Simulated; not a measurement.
**CCl₃NOSi: single points with varied inputs**

How do the results and run time of CCl₃NOSi respond when the settings are drawn wide?

The runs use an electronic-structure code, Gaussian basis; the settings change from run to run.

## (1) The relaxed structure

An earlier PBE0-D4 in a triple-zeta def2 set relaxation fixed the geometry.

SMILES `O=C=N[Si](Cl)(Cl)Cl`, 7 atoms, charge 0, spin multiplicity 1.

Atoms are counted from 1 here; the program's logs count them from 0.

Bond lengths: O1–C2 1.159 Å, C2–N3 1.198 Å, N3–Si4 1.679 Å, Si4–Cl5 2.022 Å, Si4–Cl6 2.024 Å, Si4–Cl7 2.020 Å. Angles: O1–C2–N3 177.8°, C2–N3–Si4 158.6°, N3–Si4–Cl5 109.4°, N3–Si4–Cl6 110.2°, N3–Si4–Cl7 108.8°, Cl5–Si4–Cl6 109.4°, Cl5–Si4–Cl7 109.5°, Cl6–Si4–Cl7 109.6°.

## (2) r2SCAN0/6-31++G**

Options: finite nuclei, relativity set to none.

Input file in.yaml:

```yaml
crystal:
  periodic: [false, false, false]
  atoms:
    - {symbol: O, position_ang: [0.553017, 2.450202, 1.713212]}
    - {symbol: C, position_ang: [0.243420, 1.592095, 0.999029]}
    - {symbol: N, position_ang: [-0.109124, 0.733532, 0.242330]}
    - {symbol: Si, position_ang: [-0.142061, -0.762896, -0.518104]}
    - {symbol: Cl, position_ang: [-1.621421, -1.887000, 0.278420]}
    - {symbol: Cl, position_ang: [1.629929, -1.710156, -0.272991]}
    - {symbol: Cl, position_ang: [-0.492562, -0.483778, -2.487594]}
basis:
  gaussian: {orbitals: "6-31++G**", nuclear_model: gaussian}
hamiltonian: {xc: {name: r2SCAN0}, pseudopotentials: {relativity: none}}
output: {forces: true}
```

Run with:

```sh
$ dft run in.yaml --threads 4 --pin off --events-out ev --progress --plain --max-ram 10444MiB
```

What it wrote:

```text
Functional definition: r2SCAN0
  name "r2SCAN0"
  cite "Bursch, Neugebauer, Ehlert & Grimme, J. Chem. Phys. 156, 134105 (2022) doi:10.1063/5.0086040"
  cite "Furness, Kaplan, Ning, Perdew & Sun, J. Phys. Chem. Lett. 11, 8208 (2020) doi:10.1021/acs.jpclett.0c02405"
  cite "Furness, Kaplan, Ning, Perdew & Sun, J. Phys. Chem. Lett. 11, 9248 (2020) doi:10.1021/acs.jpclett.0c03077"
  parent r2scan
  parameter a = 0.25
  parameter k0 = 0.174
  parameter k1 = 0.065
  parameter a1 = 4.9479
  exchange = (1 - a)*r2scan_x(k0 = k0, k1 = k1, a1 = a1) + a*exact_x
  correlation = r2scan_c
1277 factors; integrals over basis functions are off by at most 9.5e-4 eV
mean field evaluation 1: about -50011.4229 eV, gradient 5.3e1 eV
mean field evaluation 2: about -50009.3176 eV, gradient 6.1e1 eV
mean field evaluation 4: about -50016.3553 eV, gradient 2.9e0 eV
mean field evaluation 8: about -50016.5963 eV, gradient 9.3e-1 eV
mean field evaluation 16: about -50016.5981 eV, gradient 1.1e-4 eV
mean field -50016.59808643 eV, -1838.0760772086 hartree, gradient 2.7e-5 eV, S^2 0.000000; 0 other end points of the search recorded, 0 dependent functions left out
the calculation of the forces begins
reference -50016.59811433 eV, -1838.0760782339 hartree; 43, 43 occupied and 106, 106 virtual orbitals, 1277 factors
Total energy: -50016.59811433 eV, -1838.0760782339 hartree
Atom 0 at     0.553017     2.450202     1.713212 Å, force     0.117120     0.307381     0.263140 eV/Å
Atom 1 at     0.243420     1.592095     0.999029 Å, force    -0.095005    -0.023027    -0.099975 eV/Å
Atom 2 at    -0.109124     0.733532     0.242330 Å, force     0.036933    -0.250795    -0.093463 eV/Å
Atom 3 at    -0.142061    -0.762896    -0.518104 Å, force    -0.065981     0.014709    -0.054125 eV/Å
Atom 4 at    -1.621421    -1.887000     0.278420 Å, force    -0.063914    -0.039816     0.043158 eV/Å
Atom 5 at     1.629929    -1.710156    -0.272991 Å, force     0.084961    -0.029734     0.021185 eV/Å
Atom 6 at    -0.492562    -0.483778    -2.487594 Å, force    -0.014114     0.021282    -0.079919 eV/Å
Dipole moment:    -0.006831    -0.038152    -0.026401 e Å
```

It took 2.6 s on 4 threads of Intel Xeon 6975P-C, shared host.

Largest force 0.421 eV/Å, dipole 0.23 D.

## (3) revPBE0/STO-3G

Options: high accuracy, the search for lower states set to off.

Edit in.yaml of step 2 so:

```diff
@@ -11,4 +11,5 @@
 basis:
-  gaussian: {orbitals: "6-31++G**", nuclear_model: gaussian}
-hamiltonian: {xc: {name: r2SCAN0}, pseudopotentials: {relativity: none}}
-output: {forces: true}
+  gaussian: {orbitals: STO-3G}
+hamiltonian: {xc: {name: revPBE0}}
+accuracy: high
+scf: {lower_state_search: off}
```

Same command.

What it wrote:

```text
Functional definition: revPBE0
  name "revPBE0"
  cite "Zhang & Yang, Phys. Rev. Lett. 80, 890 (1998) doi:10.1103/PhysRevLett.80.890"
  cite "Adamo & Barone, J. Chem. Phys. 110, 6158 (1999) doi:10.1063/1.478522"
  cite "Perdew, Burke & Ernzerhof, Phys. Rev. Lett. 77, 3865 (1996) doi:10.1103/PhysRevLett.77.3865"
  parameter a = 0.25
  parameter kappa = 1.245
  parameter beta = 0.06672455060314922
  exchange = (1 - a)*pbe_x(kappa = kappa, mu = beta*pi^2/3) + a*exact_x
  correlation = pbe_c(beta = beta)
these checks for a lower state are left out or cut short: stability, starts, cluster_reference, orbital_swaps, neighbouring_geometries, increment
1045 factors; integrals over basis functions are off by at most 1.3e-8 eV
mean field evaluation 1: about -49450.0324 eV, gradient 4.1e1 eV
mean field evaluation 2: about -49449.1046 eV, gradient 5.1e1 eV
mean field evaluation 4: about -49455.8887 eV, gradient 4.4e0 eV
mean field evaluation 8: about -49455.9165 eV, gradient 3.4e-2 eV
mean field evaluation 16: about -49455.9165 eV, gradient 3.3e-7 eV
mean field -49455.91654128 eV, -1817.4714104677 hartree, gradient 8.9e-8 eV, S^2 0.000000; 0 other end points of the search recorded, 0 dependent functions left out
reference -49455.91654314 eV, -1817.4714105361 hartree; 43, 43 occupied and 8, 8 virtual orbitals, 1045 factors
Total energy: -49455.91654314 eV, -1817.4714105361 hartree
Checks for a lower state left out: stability, starts, cluster_reference, orbital_swaps, neighbouring_geometries, increment
```

It took 0.55 s on 4 threads of Intel Xeon 6975P-C, shared host.

## (4) SVWN5/6-31G

Options: density fitting with cc-pVTZ-jkfit.

Edit in.yaml of step 3 so:

```diff
@@ -11,5 +11,3 @@
 basis:
-  gaussian: {orbitals: STO-3G}
-hamiltonian: {xc: {name: revPBE0}}
-accuracy: high
-scf: {lower_state_search: off}
+  gaussian: {orbitals: 6-31G, fitting: {mean_field: cc-pVTZ-jkfit}}
+hamiltonian: {xc: {name: SVWN5}}
```

The command is unchanged.

What it wrote:

```text
Functional definition: SVWN5
  name "SVWN5"
  cite "Dirac, Proc. Camb. Phil. Soc. 26, 376 (1930) doi:10.1017/S0305004100016108"
  cite "Slater, Phys. Rev. 81, 385 (1951) doi:10.1103/PhysRev.81.385"
  cite "Vosko, Wilk & Nusair, Can. J. Phys. 58, 1200 (1980) doi:10.1139/p80-159"
  exchange = slater_x
  correlation = vwn5_c
721 factors; integrals over basis functions are off by at most 2.6e-3 eV
mean field evaluation 1: about -49822.0882 eV, gradient 6.1e1 eV
mean field evaluation 2: about -49804.0369 eV, gradient 1.1e2 eV
mean field evaluation 4: about -49829.5538 eV, gradient 6.0e0 eV
mean field evaluation 8: about -49829.6460 eV, gradient 7.9e-2 eV
mean field -49829.64600820 eV, -1831.2057150543 hartree, gradient 2.3e-5 eV, S^2 0.000000; 0 other end points of the search recorded, 0 dependent functions left out
reference -49829.64603859 eV, -1831.2057161710 hartree; 43, 43 occupied and 36, 36 virtual orbitals, 721 factors
Total energy: -49829.64603859 eV, -1831.2057161710 hartree
```

Run time: 0.25 s. Hardware: 4 threads of Intel Xeon 6975P-C, shared host.

## (5) PBE0/cc-pVTZ-DK

This run has charge +1, multiplicity 2, D3(BJ) with three-body dispersion, the search for lower states set to light.

Edit in.yaml of step 4 so:

```diff
@@ -11,3 +11,7 @@
 basis:
-  gaussian: {orbitals: 6-31G, fitting: {mean_field: cc-pVTZ-jkfit}}
-hamiltonian: {xc: {name: SVWN5}}
+  gaussian: {orbitals: cc-pVTZ-DK}
+total_charge: 1
+magnetization: {spin_polarized: true, initial_magnetization: 1}
+hamiltonian: {xc: {name: PBE0}, dispersion: d3bjatm}
+scf: {lower_state_search: light}
+output: {forces: true}
```

The command is unchanged.

What it wrote:

```text
Functional definition: PBE0
  name "PBE0"
  cite "Adamo & Barone, J. Chem. Phys. 110, 6158 (1999) doi:10.1063/1.478522"
  cite "Perdew, Burke & Ernzerhof, Phys. Rev. Lett. 77, 3865 (1996) doi:10.1103/PhysRevLett.77.3865"
  parent pbe
  parameter a = 0.25
  parameter kappa = 0.804
  parameter beta = 0.06672455060314922
  exchange = (1 - a)*pbe_x(kappa = kappa, mu = beta*pi^2/3) + a*exact_x
  correlation = pbe_c(beta = beta)
1722 factors; their error is unknown
mean field evaluation 1: about -50123.1059 eV, gradient 4.9e1 eV
mean field evaluation 2: about -50105.9421 eV, gradient 7.5e1 eV
mean field evaluation 4: about -50129.2863 eV, gradient 1.8e1 eV
mean field evaluation 8: about -50131.4903 eV, gradient 1.9e0 eV
mean field evaluation 16: about -50131.8448 eV, gradient 3.2e-2 eV
mean field evaluation 32: about -50131.8514 eV, gradient 2.2e-5 eV
mean field evaluation 64: about -50131.5459 eV, gradient 5.9e0 eV
mean field evaluation 96: about -50131.8449 eV, gradient 4.2e-1 eV
mean field -50131.85141690 eV, -1842.3115589818 hartree, gradient 2.3e-7 eV, S^2 0.759880; 8 other end points of the search recorded, 0 dependent functions left out
the calculation of the forces begins
reference -50131.85144417 eV, -1842.3115599839 hartree; 43, 42 occupied and 183, 184 virtual orbitals, 1722 factors
Total energy: -50132.11254076 eV, -1842.3211551064 hartree
Relativity: scalar
Atom 0 at     0.553017     2.450202     1.713212 Å, force    -0.259672    -0.720989    -0.583477 eV/Å
Atom 1 at     0.243420     1.592095     0.999029 Å, force     0.670395     1.814395     1.429276 eV/Å
Atom 2 at    -0.109124     0.733532     0.242330 Å, force    -0.616562    -0.311764    -0.385980 eV/Å
Atom 3 at    -0.142061    -0.762896    -0.518104 Å, force     0.406990    -1.340115    -0.804395 eV/Å
Atom 4 at    -1.621421    -1.887000     0.278420 Å, force    -0.009725     0.228552     0.163070 eV/Å
Atom 5 at     1.629929    -1.710156    -0.272991 Å, force    -0.199775     0.136646     0.031957 eV/Å
Atom 6 at    -0.492562    -0.483778    -2.487594 Å, force     0.008349     0.193275     0.149549 eV/Å
Dipole moment:    -0.061861     0.288301     0.190059 e Å
```

Run time: 52 s. Hardware: 4 threads of Intel Xeon 6975P-C, shared host; peak memory 1.7 GiB.

Largest force 2.405 eV/Å, ⟨S²⟩ 0.760.

## (6) BHLYP/def2-mTZVP

Options: a point charge of 1.00 e beside it, D3(BJ) with three-body dispersion.

Edit in.yaml of step 5 so:

```diff
@@ -11,7 +11,3 @@
 basis:
-  gaussian: {orbitals: cc-pVTZ-DK}
-total_charge: 1
-magnetization: {spin_polarized: true, initial_magnetization: 1}
-hamiltonian: {xc: {name: PBE0}, dispersion: d3bjatm}
-scf: {lower_state_search: light}
-output: {forces: true}
+  gaussian: {orbitals: def2-mTZVP, point_charges: [{charge: 1.00, position_ang: [5.719, -0.978, 0.128]}]}
+hamiltonian: {xc: {name: BHLYP}, dispersion: d3bjatm}
```

Same command.

What it wrote:

```text
Functional definition: BHLYP
  name "BHLYP"
  cite "Becke, J. Chem. Phys. 98, 1372 (1993) doi:10.1063/1.464304"
  cite "Becke, Phys. Rev. A 38, 3098 (1988) doi:10.1103/PhysRevA.38.3098"
  cite "Lee, Yang & Parr, Phys. Rev. B 37, 785 (1988) doi:10.1103/PhysRevB.37.785"
  parameter a = 0.5
  exchange = (1 - a)*b88_x + a*exact_x
  correlation = lyp_c
1278 factors; integrals over basis functions are off by at most 1.0e-3 eV
mean field evaluation 1: about -50020.4943 eV, gradient 5.0e1 eV
mean field evaluation 2: about -50020.4348 eV, gradient 5.1e1 eV
mean field evaluation 4: about -50024.7503 eV, gradient 2.7e0 eV
mean field evaluation 8: about -50024.7977 eV, gradient 2.1e-1 eV
mean field evaluation 16: about -50024.7978 eV, gradient 7.5e-5 eV
mean field -50024.79776677 eV, -1838.3774099030 hartree, gradient 2.1e-5 eV, S^2 0.000000; 0 other end points of the search recorded, 0 dependent functions left out
reference -50024.79796160 eV, -1838.3774170630 hartree; 43, 43 occupied and 107, 107 virtual orbitals, 1278 factors
Total energy: -50025.24962979 eV, -1838.3940155629 hartree
```

It took 1.2 s on 4 threads of Intel Xeon 6975P-C, shared host.

## (7) wB97/aug-cc-pVDZ

Edit in.yaml of step 6 so:

```diff
@@ -11,3 +11,4 @@
 basis:
-  gaussian: {orbitals: def2-mTZVP, point_charges: [{charge: 1.00, position_ang: [5.719, -0.978, 0.128]}]}
-hamiltonian: {xc: {name: BHLYP}, dispersion: d3bjatm}
+  gaussian: {orbitals: aug-cc-pVDZ}
+hamiltonian: {xc: {name: wB97}}
+output: {forces: true}
```

Same command.

What it wrote:

```text
Functional definition: wB97
  name "wB97"
  cite "Chai & Head-Gordon, J. Chem. Phys. 128, 084106 (2008) doi:10.1063/1.2834918"
  cite "Becke, J. Chem. Phys. 107, 8554 (1997) doi:10.1063/1.475007"
  parameter omega = 0.4/bohr
  parameter cx1 = 1.13116
  parameter cx2 = -2.74915
  parameter cx3 = 12.0900
  parameter cx4 = -5.71642
  parameter css1 = -2.55352
  parameter css2 = 11.8926
  parameter css3 = -26.9452
  parameter css4 = 17.0927
  parameter cos1 = 3.99051
  parameter cos2 = -17.0066
  parameter cos3 = 1.07292
  parameter cos4 = 8.88211
  # The coefficients of nought are those of the uniform gas.
  exchange = spin_sum(e_x_unif_sr(omega)*poly(b97_u_x, 1, cx1, cx2, cx3, cx4)) + exact_x_lr(omega)
  correlation = spin_sum(e_c_pw_same_spin*poly(b97_u_same, 1, css1, css2, css3, css4))
      + integral(e_c_pw_opposite_spin*poly(b97_u_opposite, 1, cos1, cos2, cos3, cos4))
1915 factors; their error is unknown
718 factors; integrals over basis functions are off by at most 3.3e-5 eV
mean field evaluation 1: about -50019.9431 eV, gradient 4.9e1 eV
mean field evaluation 2: about -50021.1359 eV, gradient 4.5e1 eV
mean field evaluation 4: about -50024.5596 eV, gradient 2.8e0 eV
mean field evaluation 8: about -50024.5813 eV, gradient 4.4e-2 eV
mean field evaluation 16: about -50024.5128 eV, gradient 2.7e-5 eV
mean field -50024.51283828 eV, -1838.3669389741 hartree, gradient 2.7e-5 eV, S^2 0.000000; 0 other end points of the search recorded, 0 dependent functions left out
the calculation of the forces begins
reference -50024.51281721 eV, -1838.3669382000 hartree; 43, 43 occupied and 134, 134 virtual orbitals, 1915 factors
Total energy: -50024.51281721 eV, -1838.3669382000 hartree
Atom 0 at     0.553017     2.450202     1.713212 Å, force     0.280656     0.774620     0.646881 eV/Å
Atom 1 at     0.243420     1.592095     0.999029 Å, force     0.039801    -0.048844     0.018147 eV/Å
Atom 2 at    -0.109124     0.733532     0.242330 Å, force    -0.309986     0.118671    -0.246551 eV/Å
Atom 3 at    -0.142061    -0.762896    -0.518104 Å, force     0.014472    -0.345100    -0.154258 eV/Å
Atom 4 at    -1.621421    -1.887000     0.278420 Å, force    -0.358316    -0.295657     0.179879 eV/Å
Atom 5 at     1.629929    -1.710156    -0.272991 Å, force     0.420476    -0.245217     0.048074 eV/Å
Atom 6 at    -0.492562    -0.483778    -2.487594 Å, force    -0.087102     0.041527    -0.492172 eV/Å
Dipole moment:    -0.019106    -0.066655    -0.051042 e Å
```

Run time: 3.8 s. Hardware: 4 threads of Intel Xeon 6975P-C, shared host; peak memory 0.58 GiB.

Largest force 1.048 eV/Å, dipole 0.41 D.

## (8) BHLYP/aug-cc-pVDZ

Options: charge +1, multiplicity 2, atoms shaken by 0.03 Å, D3(BJ) dispersion.

Input file in.yaml:

```yaml
crystal:
  periodic: [false, false, false]
  atoms:
    - {symbol: O, position_ang: [0.546310, 2.446372, 1.758301]}
    - {symbol: C, position_ang: [0.252970, 1.509074, 1.003243]}
    - {symbol: N, position_ang: [-0.072537, 0.719718, 0.203480]}
    - {symbol: Si, position_ang: [-0.140824, -0.769755, -0.519543]}
    - {symbol: Cl, position_ang: [-1.638780, -1.883914, 0.241911]}
    - {symbol: Cl, position_ang: [1.615541, -1.679672, -0.282369]}
    - {symbol: Cl, position_ang: [-0.545497, -0.505188, -2.509930]}
basis:
  gaussian: {orbitals: aug-cc-pVDZ}
total_charge: 1
magnetization: {spin_polarized: true, initial_magnetization: 1}
hamiltonian: {xc: {name: BHLYP}, dispersion: d3bj}
```

Launched as before.

What it wrote:

```text
Functional definition: BHLYP
  name "BHLYP"
  cite "Becke, J. Chem. Phys. 98, 1372 (1993) doi:10.1063/1.464304"
  cite "Becke, Phys. Rev. A 38, 3098 (1988) doi:10.1103/PhysRevA.38.3098"
  cite "Lee, Yang & Parr, Phys. Rev. B 37, 785 (1988) doi:10.1103/PhysRevB.37.785"
  parameter a = 0.5
  exchange = (1 - a)*b88_x + a*exact_x
  correlation = lyp_c
1767 factors; integrals over basis functions are off by at most 5.2e-4 eV
mean field evaluation 1: about -50003.8397 eV, gradient 4.3e1 eV
mean field evaluation 2: about -49995.7898 eV, gradient 5.9e1 eV
mean field evaluation 4: about -50010.5646 eV, gradient 6.4e0 eV
mean field evaluation 8: about -50010.9480 eV, gradient 9.0e-1 eV
mean field evaluation 16: about -50011.0558 eV, gradient 2.4e0 eV
mean field evaluation 32: about -50011.2709 eV, gradient 2.2e-1 eV
mean field -50011.29019293 eV, -1837.8810157202 hartree, gradient 7.5e-6 eV, S^2 0.806510; 6 other end points of the search recorded, 0 dependent functions left out
reference -50011.29042906 eV, -1837.8810243979 hartree; 43, 42 occupied and 134, 135 virtual orbitals, 1767 factors
Total energy: -50011.74536435 eV, -1837.8977429615 hartree
```

Wall time 16 s (4 threads of Intel Xeon 6975P-C, shared host); peak memory 1 GiB.

⟨S²⟩ 0.807.

## (9) r2SCAN/def2-TZVPD

This run has charge +1, multiplicity 2, rVV10 dispersion.

Input file in.yaml:

```yaml
crystal:
  periodic: [false, false, false]
  atoms:
    - {symbol: O, position_ang: [0.553017, 2.450202, 1.713212]}
    - {symbol: C, position_ang: [0.243420, 1.592095, 0.999029]}
    - {symbol: N, position_ang: [-0.109124, 0.733532, 0.242330]}
    - {symbol: Si, position_ang: [-0.142061, -0.762896, -0.518104]}
    - {symbol: Cl, position_ang: [-1.621421, -1.887000, 0.278420]}
    - {symbol: Cl, position_ang: [1.629929, -1.710156, -0.272991]}
    - {symbol: Cl, position_ang: [-0.492562, -0.483778, -2.487594]}
basis:
  gaussian: {orbitals: def2-TZVPD}
total_charge: 1
magnetization: {spin_polarized: true, initial_magnetization: 1}
hamiltonian: {xc: {name: r2SCAN}, dispersion: rvv10}
```

Launched as before.

What it wrote:

```text
Functional definition: r2SCAN+rVV10
  name "r2SCAN+rVV10"
  cite "Furness, Kaplan, Ning, Perdew & Sun, J. Phys. Chem. Lett. 11, 8208 (2020) doi:10.1021/acs.jpclett.0c02405"
  cite "Furness, Kaplan, Ning, Perdew & Sun, J. Phys. Chem. Lett. 11, 9248 (2020) doi:10.1021/acs.jpclett.0c03077"
  cite "Vydrov & Van Voorhis, J. Chem. Phys. 133, 244103 (2010) doi:10.1063/1.3521275"
  cite "Sabatini, Gorni & de Gironcoli, Phys. Rev. B 87, 041108(R) (2013) doi:10.1103/PhysRevB.87.041108"
  cite "Ning et al., Phys. Rev. B 106, 075422 (2022) doi:10.1103/PhysRevB.106.075422"
  parent "r2scan"
  parameter k0 = 0.174
  parameter k1 = 0.065
  parameter a1 = 4.9479
  exchange = r2scan_x(k0 = k0, k1 = k1, a1 = a1)
  correlation = r2scan_c + rvv10(11.95, 0.0093)
1652 factors; their error is unknown
mean field evaluation 1: about -49996.9380 eV, gradient 5.6e1 eV
mean field evaluation 2: about -49955.7973 eV, gradient 1.0e2 eV
mean field evaluation 4: about -50004.4428 eV, gradient 2.7e1 eV
mean field evaluation 8: about -50008.3181 eV, gradient 7.3e0 eV
mean field evaluation 16: about -50008.7439 eV, gradient 8.6e-1 eV
mean field evaluation 32: about -50008.7354 eV, gradient 6.9e-6 eV
mean field evaluation 64: about -50008.6317 eV, gradient 3.0e0 eV
mean field evaluation 96: about -50008.6793 eV, gradient 3.4e-1 eV
mean field -50008.73541135 eV, -1837.7871292287 hartree, gradient 6.9e-6 eV, S^2 0.756041; 8 other end points of the search recorded, 0 dependent functions left out
reference -50008.73543833 eV, -1837.7871302202 hartree; 43, 42 occupied and 252, 253 virtual orbitals, 1652 factors
Total energy: -50008.73543833 eV, -1837.7871302202 hartree
```

Wall time 66 s (4 threads of Intel Xeon 6975P-C, shared host); peak memory 1.6 GiB.

⟨S²⟩ 0.756.

## (10) RPBE/ANO-RCC-VTZP

Options: charge -1, multiplicity 2, restricted open-shell orbitals, atoms shaken by 0.03 Å.

Input file in.yaml:

```yaml
crystal:
  periodic: [false, false, false]
  atoms:
    - {symbol: O, position_ang: [0.528156, 2.489665, 1.723664]}
    - {symbol: C, position_ang: [0.246260, 1.606906, 1.024185]}
    - {symbol: N, position_ang: [-0.146791, 0.714620, 0.179875]}
    - {symbol: Si, position_ang: [-0.177821, -0.724812, -0.510561]}
    - {symbol: Cl, position_ang: [-1.657940, -1.844514, 0.316440]}
    - {symbol: Cl, position_ang: [1.612447, -1.629030, -0.256824]}
    - {symbol: Cl, position_ang: [-0.506735, -0.520929, -2.448986]}
basis:
  gaussian: {orbitals: ANO-RCC-VTZP}
total_charge: -1
magnetization: {spin_polarized: false, initial_magnetization: 1}
hamiltonian: {xc: {name: RPBE}}
```

Same command.

What it wrote:

```text
Functional definition: RPBE
  name "RPBE"
  cite "Hammer, Hansen & Nørskov, Phys. Rev. B 59, 7413 (1999) doi:10.1103/PhysRevB.59.7413"
  cite "Perdew, Burke & Ernzerhof, Phys. Rev. Lett. 77, 3865 (1996) doi:10.1103/PhysRevLett.77.3865"
  parameter kappa = 0.804
  parameter beta = 0.06672455060314922
  exchange = rpbe_x(kappa = kappa, mu = beta*pi^2/3)
  correlation = pbe_c(beta = beta)
1964 factors; their error is unknown
mean field evaluation 1: about -50151.5148 eV, gradient 5.9e1 eV
mean field evaluation 2: about -50069.7453 eV, gradient 1.6e2 eV
mean field evaluation 4: about -50154.7945 eV, gradient 3.6e1 eV
mean field evaluation 8: about -50158.1264 eV, gradient 1.2e1 eV
mean field evaluation 16: about -50158.8539 eV, gradient 3.3e0 eV
mean field evaluation 32: about -50158.8544 eV, gradient 4.2e-4 eV
mean field evaluation 64: about -50158.7615 eV, gradient 2.0e0 eV
mean field evaluation 96: about -50158.8173 eV, gradient 5.2e-1 eV
mean field -50158.85435165 eV, -1843.3038985305 hartree, gradient 3.4e-6 eV, S^2 0.750000; 9 other end points of the search recorded, 0 dependent functions left out
reference -50158.85441365 eV, -1843.3039008089 hartree; 44, 43 occupied and 182, 183 virtual orbitals, 1964 factors
Total energy: -50158.85441365 eV, -1843.3039008089 hartree
Relativity: scalar
```

Wall time 19 s (4 threads of Intel Xeon 6975P-C, shared host); peak memory 0.82 GiB.

## (11) All runs side by side

| level | charge | multiplicity | geometry | functions | energy (eV) | time |
| --- | --- | --- | --- | --- | --- | --- |
| r2SCAN0/6-31++G** | 0 | 1 | relaxed | 149 | -50016.598 | 2.6 s |
| revPBE0/STO-3G | 0 | 1 | relaxed | 51 | -49455.917 | 0.55 s |
| SVWN5/6-31G | 0 | 1 | relaxed | 79 | -49829.646 | 0.25 s |
| PBE0/cc-pVTZ-DK | 1 | 2 | relaxed | 226 | -50132.113 | 52 s |
| BHLYP/def2-mTZVP | 0 | 1 | relaxed, point charge | 150 | -50025.250 | 1.2 s |
| wB97/aug-cc-pVDZ | 0 | 1 | relaxed | 177 | -50024.513 | 3.8 s |
| BHLYP/aug-cc-pVDZ | 1 | 2 | shaken | 177 | -50011.745 | 16 s |
| r2SCAN/def2-TZVPD | 1 | 2 | relaxed | 295 | -50008.735 | 66 s |
| RPBE/ANO-RCC-VTZP | -1 | 2 | shaken | 226 | -50158.854 | 19 s |

## (12) What came out

| quantity | value |
| --- | --- |
| runs | 9 |
| quickest | SVWN5/6-31G, 0.25 s |
| slowest | r2SCAN/def2-TZVPD, 66 s |
| spread of total energies, same state and geometry | 568.6 eV |
| dipole, same state and geometry | 0.23 to 0.41 D |

What this shows: r2SCAN/def2-TZVPD took 264 times as long as SVWN5/6-31G. The jobs differ in tasks and options as well as level. Total energies at one charge and spin differ by 569 eV between levels, so only differences within one level mean anything. At the PBE0-D4/def2-TZVP geometry and in the same state, runs without warnings or point charges leave forces up to 1.05 eV/Å (wB97/aug-cc-pVDZ).
